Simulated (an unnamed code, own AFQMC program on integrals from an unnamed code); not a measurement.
**C2H6Sn (singlet): quantum Monte Carlo beside coupled cluster as a fragment species, def2-TZVP**

How near does AFQMC come to the top of the ladder for C2H6Sn (singlet)?

Program: unnamed code, Gaussian basis, and an in-house AFQMC program on its integrals; all values are calculated. Level of theory: def2-TZVP, frozen cores. These are calculated values, not measurements.

To be run: PBE (unrestricted); CCSD(T) on RHF; CCSD(T) on RHF; r2SCAN (unrestricted); PBE0 (unrestricted); CCSD(T) on RHF; B3LYP (unrestricted); wB97M-V (unrestricted); B2PLYP (unrestricted); Phaseless AFQMC, CISD trial on RHF; UHF; CCSD(T) on UHF; Phaseless AFQMC, CISD trial on UHF.

1 further run of the same task is left out (it didn't finish).

## 1. The system

The geometry is a PBE0/def2-SVP stationary point (not a proven minimum). No spin-orbit coupling is included. Elements past krypton take def2 core potentials.

9 atoms, charge 0, spin multiplicity 1.

Atoms are counted from 1 here; the program's logs count them from 0.

Bond lengths: C1–Sn2 1.961 Å, C1–H4 1.093 Å, C1–H5 1.093 Å, Sn2–C3 2.145 Å, Sn2–H6 1.708 Å, C3–H7 1.099 Å, C3–H8 1.099 Å, C3–H9 1.099 Å. Angles: Sn2–C1–H4 121.3°, Sn2–C1–H5 121.2°, H4–C1–H5 117.5°, C1–Sn2–C3 124.3°, C1–Sn2–H6 122.2°, C3–Sn2–H6 113.5°, Sn2–C3–H7 109.9°, Sn2–C3–H8 109.3°, Sn2–C3–H9 109.9°, H7–C3–H8 109.4°, H7–C3–H9 108.9°, H8–C3–H9 109.4°.

Coordinates:

```mol
C2H6Sn
  3D, bonds by distance, orders not assigned

  9  8  0  0  0  0  0  0  0  0999 V2000
   -0.6769    1.6705   -0.9355 C   0  0
    0.5005    0.4654    0.0673 Sn  0  0
    0.4403   -1.6740   -0.0694 C   0  0
   -1.4328    1.2827   -1.6226 H   0  0
   -0.6032    2.7550   -0.8250 H   0  0
    1.6918    1.0450    1.1458 H   0  0
    1.4100   -2.0540   -0.4200 H   0  0
   -0.3448   -1.9709   -0.7781 H   0  0
    0.2237   -2.1065    0.9174 H   0  0
  1  2  8  0
  1  4  8  0
  1  5  8  0
  2  3  8  0
  2  6  8  0
  3  7  8  0
  3  8  8  0
  3  9  8  0
M  END
```

## 2. PBE (unrestricted)

Contents of in.yaml:

```yaml
crystal:
  periodic: [false, false, false]
  atoms:
    - {symbol: C, position_ang: [-0.676890, 1.670482, -0.935465]}
    - {symbol: Sn, position_ang: [0.500499, 0.465360, 0.067253]}
    - {symbol: C, position_ang: [0.440253, -1.673989, -0.069396]}
    - {symbol: H, position_ang: [-1.432770, 1.282654, -1.622642]}
    - {symbol: H, position_ang: [-0.603211, 2.754979, -0.825043]}
    - {symbol: H, position_ang: [1.691844, 1.045005, 1.145831]}
    - {symbol: H, position_ang: [1.409968, -2.054031, -0.419963]}
    - {symbol: H, position_ang: [-0.344841, -1.970872, -0.778103]}
    - {symbol: H, position_ang: [0.223748, -2.106487, 0.917427]}
basis:
  gaussian: {orbitals: def2-TZVP}
magnetization: {spin_polarized: true, initial_magnetization: 0}
hamiltonian: {xc: {name: PBE}}
output: {orbitals: {seedname: orbitals}}
```

Started as:

```bash
$ dft run in.yaml --threads 1 --pin off --events-out ev --progress --plain --max-ram 5632MiB --backend cpu
```

The program printed:

```text
Functional definition: PBE
  name "PBE"
  cite "Perdew, Burke & Ernzerhof, Phys. Rev. Lett. 77, 3865 (1996) doi:10.1103/PhysRevLett.77.3865"
  parent pbe
  parameter kappa = 0.804
  parameter beta = 0.06672455060314922
  exchange = pbe_x(kappa = kappa, mu = beta*pi^2/3)
  correlation = pbe_c(beta = beta)
1012 factors; their error is unknown
mean field evaluation 1: about -7975.4336 eV, gradient 6.9e1 eV
mean field evaluation 2: about -7911.7188 eV, gradient 1.1e2 eV
mean field evaluation 4: about -7995.7682 eV, gradient 2.4e1 eV
mean field evaluation 8: about -7998.9174 eV, gradient 9.3e-2 eV
mean field evaluation 16: about -7998.8959 eV, gradient 7.2e-5 eV
mean field -7998.89594960 eV, -293.9540043015 hartree, gradient 3.0e-6 eV, S^2 0.000000; 1 other end points of the search recorded, 0 dependent functions left out
reference -7998.89599567 eV, -293.9540059944 hartree; 20, 20 occupied and 128, 128 virtual orbitals, 1012 factors
Total energy: -7998.89599567 eV, -293.9540059944 hartree
```

Wall time 3.9 s (1 thread of AMD EPYC 7R13 (Zen 3), shared host); peak memory 4.8 GiB.

From the report: ⟨S²⟩ of the determinant 0.000 (pure singlet: 0.00).

## 3. CCSD(T) on RHF

Edit in.yaml of step 2 so:

```diff
@@ -14,4 +14,3 @@
   gaussian: {orbitals: def2-TZVP}
-magnetization: {spin_polarized: true, initial_magnetization: 0}
-hamiltonian: {xc: {name: PBE}}
-output: {orbitals: {seedname: orbitals}}
+magnetization: {spin_polarized: false}
+correlation: {method: ccsd_t, electrons: outside_noble_gas, hamiltonian_folder: ham}
```

Started as:

```bash
$ dft run in.yaml --threads 1 --pin off --events-out ev --progress --plain --max-ram 16896MiB --backend cuda --devices 0, --max-vram 18GiB
```

The program printed, cut to the lines that bear on the results:

```text
Functional definition: HF
  name "HF"
  cite "Fock, Z. Phys. 61, 126 (1930) doi:10.1007/BF01340294"
  parent pbe
[...]
1170 factors; integrals over basis functions are off by at most 1.2e-3 eV
[...]
mean field -7959.75738215 eV, -292.5156884767 hartree, gradient 1.6e-6 eV, S^2 0.000000; 0 other end points of the search recorded, 0 dependent functions left out; unrestricted orbitals would lower it
11 core orbitals not correlated: weight in the atoms' cores, before any rotation towards them, 0.995 or more for the frozen orbitals, at most 0.004 for the correlated occupied ones
reference -7959.75738215 eV, -292.5156884767 hartree; 9, 9 occupied and 128, 128 virtual orbitals, 1170 factors
second order -12.16162186 eV of doubles, -0.00000000 eV of singles
cycle   1  -12.71493077 eV  change   -5.5e-1 eV  update   9.3e-2
[...]
cycle  10  -13.20224306 eV  change    1.4e-5 eV  update   1.0e-5
perturbative correction -0.58809794 eV, -0.0216122006 hartree
Total energy: -7973.54772315 eV, -293.0224741608 hartree
```

It took 6.5 s on 1 × NVIDIA H100 80GB HBM3 with 1 thread of AMD EPYC 7R13 (Zen 3), shared host; peak host memory 4.8 GiB.

From the report: correlation -13.7903 eV; T1 0.014; largest double amplitude 0.13.

This run also writes the integrals to the folder ham.

## 4. CCSD(T) on RHF

Edit in.yaml of step 3 so:

```diff
@@ -13,4 +13,4 @@
 basis:
-  gaussian: {orbitals: def2-TZVP}
+  gaussian: {orbitals: def2-TZVPP}
 magnetization: {spin_polarized: false}
-correlation: {method: ccsd_t, electrons: outside_noble_gas, hamiltonian_folder: ham}
+correlation: {method: ccsd_t, electrons: outside_noble_gas}
```

The command is unchanged.

The program printed, cut to the lines that bear on the results:

```text
Functional definition: HF
  name "HF"
  cite "Fock, Z. Phys. 61, 126 (1930) doi:10.1007/BF01340294"
  parent pbe
[...]
1298 factors; integrals over basis functions are off by at most 1.0e-3 eV
[...]
mean field -7959.81197129 eV, -292.5176945907 hartree, gradient 2.3e-6 eV, S^2 0.000000; 0 other end points of the search recorded, 0 dependent functions left out; unrestricted orbitals would lower it
11 core orbitals not correlated: weight in the atoms' cores, before any rotation towards them, 0.995 or more for the frozen orbitals, at most 0.004 for the correlated occupied ones
reference -7959.81197129 eV, -292.5176945907 hartree; 9, 9 occupied and 176, 176 virtual orbitals, 1298 factors
second order -12.60765478 eV of doubles, -0.00000000 eV of singles
cycle   1  -13.10326259 eV  change   -5.0e-1 eV  update   9.2e-2
[...]
cycle  10  -13.58370081 eV  change    1.7e-5 eV  update   1.1e-5
perturbative correction -0.61289849 eV, -0.0225236041 hartree
Total energy: -7974.00857059 eV, -293.0394099921 hartree
```

Wall time 4.8 s (1 × NVIDIA H100 80GB HBM3 with 1 thread of AMD EPYC 7R13 (Zen 3), shared host); peak host memory 4.8 GiB.

From the report: correlation -14.1966 eV; T1 0.014; largest double amplitude 0.13.

## 5. r2SCAN (unrestricted)

Edit in.yaml of step 4 so:

```diff
@@ -13,4 +13,4 @@
 basis:
-  gaussian: {orbitals: def2-TZVPP}
-magnetization: {spin_polarized: false}
-correlation: {method: ccsd_t, electrons: outside_noble_gas}
+  gaussian: {orbitals: def2-TZVP}
+magnetization: {spin_polarized: true, initial_magnetization: 0}
+hamiltonian: {xc: {name: r2SCAN}}
```

Started as:

```bash
$ dft run in.yaml --threads 1 --pin off --events-out ev --progress --plain --max-ram 5632MiB --backend cpu
```

The program printed:

```text
Functional definition: r2SCAN
  name "r2SCAN"
  cite "Furness, Kaplan, Ning, Perdew & Sun, J. Phys. Chem. Lett. 11, 8208 (2020) doi:10.1021/acs.jpclett.0c02405"
  cite "Furness, Kaplan, Ning, Perdew & Sun, J. Phys. Chem. Lett. 11, 9248 (2020) doi:10.1021/acs.jpclett.0c03077"
  parent r2scan
  parameter k0 = 0.174
  parameter k1 = 0.065
  parameter a1 = 4.9479
  exchange = r2scan_x(k0 = k0, k1 = k1, a1 = a1)
  correlation = r2scan_c
1012 factors; their error is unknown
mean field evaluation 1: about -7983.7617 eV, gradient 6.2e1 eV
mean field evaluation 2: about -7939.5835 eV, gradient 9.4e1 eV
mean field evaluation 4: about -8001.4657 eV, gradient 1.6e1 eV
mean field evaluation 8: about -8002.8859 eV, gradient 2.3e-1 eV
mean field evaluation 16: about -8002.8629 eV, gradient 2.1e-4 eV
mean field -8002.86292085 eV, -294.0997878058 hartree, gradient 2.1e-5 eV, S^2 0.000000; 1 other end points of the search recorded, 0 dependent functions left out
reference -8002.86293920 eV, -294.0997884802 hartree; 20, 20 occupied and 128, 128 virtual orbitals, 1012 factors
Total energy: -8002.86293920 eV, -294.0997884802 hartree
```

It took 18 s on 1 thread of AMD EPYC 7R13 (Zen 3), shared host; peak memory 4.8 GiB.

From the report: ⟨S²⟩ of the determinant 0.000 (pure singlet: 0.00).

## 6. PBE0 (unrestricted)

Edit in.yaml of step 5 so:

```diff
@@ -15,2 +15,3 @@
 magnetization: {spin_polarized: true, initial_magnetization: 0}
-hamiltonian: {xc: {name: r2SCAN}}
+hamiltonian: {xc: {name: PBE0}}
+output: {orbitals: {seedname: orbitals}}
```

Launched as before.

The program printed:

```text
Functional definition: PBE0
  name "PBE0"
  cite "Adamo & Barone, J. Chem. Phys. 110, 6158 (1999) doi:10.1063/1.478522"
  cite "Perdew, Burke & Ernzerhof, Phys. Rev. Lett. 77, 3865 (1996) doi:10.1103/PhysRevLett.77.3865"
  parent pbe
  parameter a = 0.25
  parameter kappa = 0.804
  parameter beta = 0.06672455060314922
  exchange = (1 - a)*pbe_x(kappa = kappa, mu = beta*pi^2/3) + a*exact_x
  correlation = pbe_c(beta = beta)
1085 factors; their error is unknown
mean field evaluation 1: about -7984.5289 eV, gradient 5.5e1 eV
mean field evaluation 2: about -7957.4727 eV, gradient 7.8e1 eV
mean field evaluation 4: about -7999.0259 eV, gradient 8.6e0 eV
mean field evaluation 8: about -7999.3823 eV, gradient 1.8e-1 eV
mean field evaluation 16: about -7999.4462 eV, gradient 1.1e-4 eV
mean field -7999.44620398 eV, -293.9742257769 hartree, gradient 9.4e-6 eV, S^2 0.000000; 1 other end points of the search recorded, 0 dependent functions left out
reference -7999.44623808 eV, -293.9742270299 hartree; 20, 20 occupied and 128, 128 virtual orbitals, 1085 factors
Total energy: -7999.44623808 eV, -293.9742270299 hartree
```

Wall time 6 s (1 thread of AMD EPYC 7R13 (Zen 3), shared host); peak memory 4.8 GiB.

From the report: ⟨S²⟩ of the determinant 0.000 (pure singlet: 0.00).

## 7. CCSD(T) on RHF

Edit in.yaml of step 6 so:

```diff
@@ -13,5 +13,4 @@
 basis:
-  gaussian: {orbitals: def2-TZVP}
-magnetization: {spin_polarized: true, initial_magnetization: 0}
-hamiltonian: {xc: {name: PBE0}}
-output: {orbitals: {seedname: orbitals}}
+  gaussian: {orbitals: "def2-QZVPP.json"}
+magnetization: {spin_polarized: false}
+correlation: {method: ccsd_t, electrons: outside_noble_gas}
```

Started as:

```bash
$ dft run in.yaml --threads 1 --pin off --events-out ev --progress --plain --max-ram 16896MiB --backend cuda --devices 0, --max-vram 18GiB
```

The program printed, cut to the lines that bear on the results:

```text
Functional definition: HF
  name "HF"
  cite "Fock, Z. Phys. 61, 126 (1930) doi:10.1007/BF01340294"
  parent pbe
[...]
2247 factors; integrals over basis functions are off by at most 1.1e-3 eV
[...]
mean field -7959.96937257 eV, -292.5234789809 hartree, gradient 1.4e-6 eV, S^2 0.000000; 0 other end points of the search recorded, 0 dependent functions left out; unrestricted orbitals would lower it
11 core orbitals not correlated: weight in the atoms' cores, before any rotation towards them, 0.996 or more for the frozen orbitals, at most 0.004 for the correlated occupied ones
reference -7959.96937257 eV, -292.5234789809 hartree; 9, 9 occupied and 356, 356 virtual orbitals, 2247 factors
second order -13.39159505 eV of doubles, -0.00000000 eV of singles
cycle   1  -13.70269359 eV  change   -3.1e-1 eV  update   9.2e-2
[...]
cycle  11  -14.19627818 eV  change   -2.0e-6 eV  update   4.3e-6
perturbative correction -0.66921862 eV, -0.0245933307 hartree
Total energy: -7974.83486937 eV, -293.0697759122 hartree
```

It took 17 s on 1 × NVIDIA H100 80GB HBM3 with 1 thread of AMD EPYC 7R13 (Zen 3), shared host; peak host memory 4.8 GiB.

From the report: correlation -14.8655 eV; T1 0.014; largest double amplitude 0.11.

## 8. B3LYP (unrestricted)

Edit in.yaml of step 7 so:

```diff
@@ -13,4 +13,4 @@
 basis:
-  gaussian: {orbitals: "def2-QZVPP.json"}
-magnetization: {spin_polarized: false}
-correlation: {method: ccsd_t, electrons: outside_noble_gas}
+  gaussian: {orbitals: def2-TZVP}
+magnetization: {spin_polarized: true, initial_magnetization: 0}
+hamiltonian: {xc: {name: B3LYP}}
```

Started as:

```bash
$ dft run in.yaml --threads 1 --pin off --events-out ev --progress --plain --max-ram 5632MiB --backend cpu
```

The program printed, cut to the lines that bear on the results:

```text
Functional definition: B3LYP
  name "B3LYP"
  cite "Stephens, Devlin, Chabalowski & Frisch, J. Phys. Chem. 98, 11623 (1994) doi:10.1021/j100096a001"
  cite "Becke, Phys. Rev. A 38, 3098 (1988) doi:10.1103/PhysRevA.38.3098"
  cite "Lee, Yang & Parr, Phys. Rev. B 37, 785 (1988) doi:10.1103/PhysRevB.37.785"
  cite "Vosko, Wilk & Nusair, Can. J. Phys. 58, 1200 (1980) doi:10.1139/p80-159"
[...]
1056 factors; their error is unknown
[...]
mean field -8004.33271080 eV, -294.1538015904 hartree, gradient 2.2e-5 eV, S^2 0.000000; 1 other end points of the search recorded, 0 dependent functions left out
reference -8004.33298023 eV, -294.1538114917 hartree; 20, 20 occupied and 128, 128 virtual orbitals, 1056 factors
Total energy: -8004.33298023 eV, -294.1538114917 hartree
```

It took 6 s on 1 thread of AMD EPYC 7R13 (Zen 3), shared host; peak memory 4.8 GiB.

From the report: ⟨S²⟩ of the determinant 0.000 (pure singlet: 0.00).

## 9. wB97M-V (unrestricted)

Edit in.yaml of step 8 so:

```diff
@@ -15,2 +15,3 @@
 magnetization: {spin_polarized: true, initial_magnetization: 0}
-hamiltonian: {xc: {name: B3LYP}}
+hamiltonian: {xc: {name: wB97M-V}}
+output: {orbitals: {seedname: orbitals}}
```

The command is unchanged.

The program printed, cut to the lines that bear on the results:

```text
Functional definition: wB97M-V
  name "wB97M-V"
  cite "Mardirossian & Head-Gordon, J. Chem. Phys. 144, 214110 (2016) doi:10.1063/1.4952647"
  cite "Becke, J. Chem. Phys. 107, 8554 (1997) doi:10.1063/1.475007"
  cite "Vydrov & Van Voorhis, J. Chem. Phys. 133, 244103 (2010) doi:10.1063/1.3521275"
  # Of w^i u^j: cxij and so on, Table III.
[...]
  gx(w, u) = 1 - cx + cx01*u + cx10*w
  gss(w, u) = css00 + css04*u^4 + css10*w + css20*w^2 + css43*w^4*u^3
  gos(w, u) = cos00 + cos10*w + (cos20 + cos21*u)*w^2 + (cos60 + cos61*u)*w^6
[...]
      + integral(e_c_pw_mod_opposite_spin*gos(b97_w_opposite, b97_u_opposite)) + vv10(b, c)
1056 factors; their error is unknown
288 factors; integrals over basis functions are off by at most 1.0e-5 eV
[...]
mean field -7999.19571605 eV, -293.9650205151 hartree, gradient 3.1e-5 eV, S^2 0.000000; 1 other end points of the search recorded, 0 dependent functions left out
reference -7999.19577200 eV, -293.9650225712 hartree; 20, 20 occupied and 128, 128 virtual orbitals, 1056 factors
Total energy: -7999.19577200 eV, -293.9650225712 hartree
```

Wall time 40 s (1 thread of AMD EPYC 7R13 (Zen 3), shared host); peak memory 4.8 GiB.

From the report: ⟨S²⟩ of the determinant 0.000 (pure singlet: 0.00).

## 10. B2PLYP (unrestricted)

Edit in.yaml of step 9 so:

```diff
@@ -15,3 +15,3 @@
 magnetization: {spin_polarized: true, initial_magnetization: 0}
-hamiltonian: {xc: {name: wB97M-V}}
-output: {orbitals: {seedname: orbitals}}
+hamiltonian: {xc: {name: B2PLYP}}
+correlation: {electrons: outside_noble_gas}
```

Launched as before.

The program printed, cut to the lines that bear on the results:

```text
Functional definition: B2PLYP
  name "B2PLYP"
  cite "Grimme, J. Chem. Phys. 124, 034108 (2006) doi:10.1063/1.2148954"
  cite "Becke, Phys. Rev. A 38, 3098 (1988) doi:10.1103/PhysRevA.38.3098"
  cite "Lee, Yang & Parr, Phys. Rev. B 37, 785 (1988) doi:10.1103/PhysRevB.37.785"
[...]
1170 factors; integrals over basis functions are off by at most 1.2e-3 eV
[...]
mean field -7988.11041419 eV, -293.5576431859 hartree, gradient 3.2e-6 eV, S^2 0.000000; 3 other end points of the search recorded, 0 dependent functions left out
11 core orbitals not correlated: weight in the atoms' cores, before any rotation towards them, 0.995 or more for the frozen orbitals, at most 0.004 for the correlated occupied ones
reference -7988.11058357 eV, -293.5576494105 hartree; 9, 9 occupied and 128, 128 virtual orbitals, 1170 factors
second order -15.16682727 eV of doubles, -0.00000000 eV of singles
Total energy: -7992.20562694 eV, -293.7081394784 hartree
```

It took 23 s on 1 thread of AMD EPYC 7R13 (Zen 3), shared host; peak memory 4.8 GiB.

From the report: ⟨S²⟩ of the determinant 0.000 (pure singlet: 0.00).

## 11. Phaseless AFQMC, CISD trial on RHF

It reads the integrals that the CCSD(T) run on this determinant wrote.

Started as:

```bash
$ afqmc ham --method phaseless --trial cisd --walkers 1400 --populations 20 --least-time 60 --time-step 0.005 --steps-per-block 50 --equilibration-blocks 28 --max-blocks 4000 --target-error 0.00026 --factor-cut 1e-05 --seed 9071 --release-times 0.24,0.51,0.99,1.5 --release-step 0.03 --release-every 4 --taylor-order 6
```

The program printed:

```text
orbitals 137  electrons 9 9  factors 1112 of 1170
reference energy -292.51568848 Eh
CCSD correlation -0.48517387 Eh in 11 cycles, weight of the determinant in the CISD state 0.8038
energy of the start -293.000856 Eh
 block  time / (1/Eh)  mean weight  energy / Eh
     1     0.250  1.0000  -292.987957
     2     0.500  0.9999  -292.996342
     3     0.750  0.9993  -293.004429
     4     1.000  0.9992  -293.008987
     5     1.250  0.9998  -293.011036
     6     1.500  1.0000  -293.015101
     7     1.750  0.9999  -293.020711
     8     2.000  0.9995  -293.018203
     9     2.250  1.0004  -293.019097
    10     2.500  1.0000  -293.020441
    11     2.750  0.9999  -293.019505
    16     4.000  0.9994  -293.023204
    21     5.250  1.0001  -293.026494
    26     6.500  1.0009  -293.025022
    31     7.750  1.0002  -293.025541
    36     9.000  1.0001  -293.023905
    41    10.250  0.9996  -293.021926
    46    11.500  0.9998  -293.025647
    51    12.750  0.9993  -293.021561
    56    14.000  0.9998  -293.022881
    61    15.250  0.9997  -293.024690
    66    16.500  1.0006  -293.022988
    71    17.750  1.0005  -293.024377
    76    19.000  1.0003  -293.023097
    81    20.250  0.9997  -293.025233
    86    21.500  0.9996  -293.025514
    91    22.750  0.9998  -293.023422
    96    24.000  0.9997  -293.026479
   101    25.250  1.0004  -293.025947
   106    26.500  0.9993  -293.023362
   111    27.750  1.0001  -293.027107
   116    29.000  0.9995  -293.023893
   121    30.250  1.0003  -293.026385
   126    31.500  1.0002  -293.024173
   131    32.750  1.0007  -293.022715
   136    34.000  0.9995  -293.022381
   141    35.250  0.9997  -293.023229
   146    36.500  0.9998  -293.024806
   151    37.750  1.0001  -293.024792
   156    39.000  1.0001  -293.024165
   161    40.250  0.9997  -293.023979
   166    41.500  1.0004  -293.033714
   171    42.750  0.9999  -293.025945
   176    44.000  1.0001  -293.027236
   181    45.250  1.0006  -293.028605
   186    46.500  1.0000  -293.023303
   191    47.750  0.9998  -293.023073
   196    49.000  0.9990  -293.022581
   201    50.250  1.0005  -293.025107
error from the spread of 20 populations
released: time / (1/Eh)  energy / Eh  error  mean overlap
  0.24  -293.024789  0.000387  0.9976
  0.51  -293.024819  0.000289  0.9915
  0.99  -293.024849  0.000327  0.9876
  1.50  -293.024358  0.000489  0.9929
energy -293.024619 +/- 0.000340 Eh
```

Energy -7973.6061 ± 0.0093 eV. Caveats: constraint bias not in the error.

## 12. UHF

Edit in.yaml of step 10 so:

```diff
@@ -15,3 +15,3 @@
 magnetization: {spin_polarized: true, initial_magnetization: 0}
-hamiltonian: {xc: {name: B2PLYP}}
-correlation: {electrons: outside_noble_gas}
+hamiltonian: {xc: hf}
+output: {orbitals: {seedname: orbitals}}
```

Started as:

```bash
$ dft run in.yaml --threads 1 --pin off --events-out ev --progress --plain --max-ram 16896MiB --backend cuda --devices 0, --max-vram 18GiB
```

The program printed:

```text
Functional definition: HF
  name "HF"
  cite "Fock, Z. Phys. 61, 126 (1930) doi:10.1007/BF01340294"
  parent pbe
  exchange = exact_x
  correlation = 0
1258 factors; their error is unknown
mean field evaluation 1: about -7954.9938 eV, gradient 2.8e1 eV
mean field evaluation 2: about -7957.4013 eV, gradient 2.0e1 eV
mean field evaluation 4: about -7959.4256 eV, gradient 1.3e0 eV
mean field evaluation 8: about -7959.4454 eV, gradient 8.3e-2 eV
mean field evaluation 16: about -7959.8498 eV, gradient 8.5e-1 eV
mean field evaluation 32: about -7959.6495 eV, gradient 2.5e-1 eV
mean field evaluation 64: about -7955.5283 eV, gradient 8.8e0 eV
mean field -7959.96493765 eV, -292.5233160007 hartree, gradient 2.6e-5 eV, S^2 0.525648; 3 other end points of the search recorded, 0 dependent functions left out
reference -7959.96493765 eV, -292.5233160007 hartree; 20, 20 occupied and 128, 128 virtual orbitals, 1258 factors
Total energy: -7959.96493765 eV, -292.5233160007 hartree
```

It took 10 s on 1 × NVIDIA H100 80GB HBM3 with 1 thread of AMD EPYC 7R13 (Zen 3), shared host; peak host memory 4.8 GiB.

From the report: ⟨S²⟩ of the determinant 0.526 (pure singlet: 0.00). The determinant is far from a pure spin state, so its energy mixes those of several spin states (harmless only where they are near-degenerate, as at dissociation).

[end of part 1 of 2]
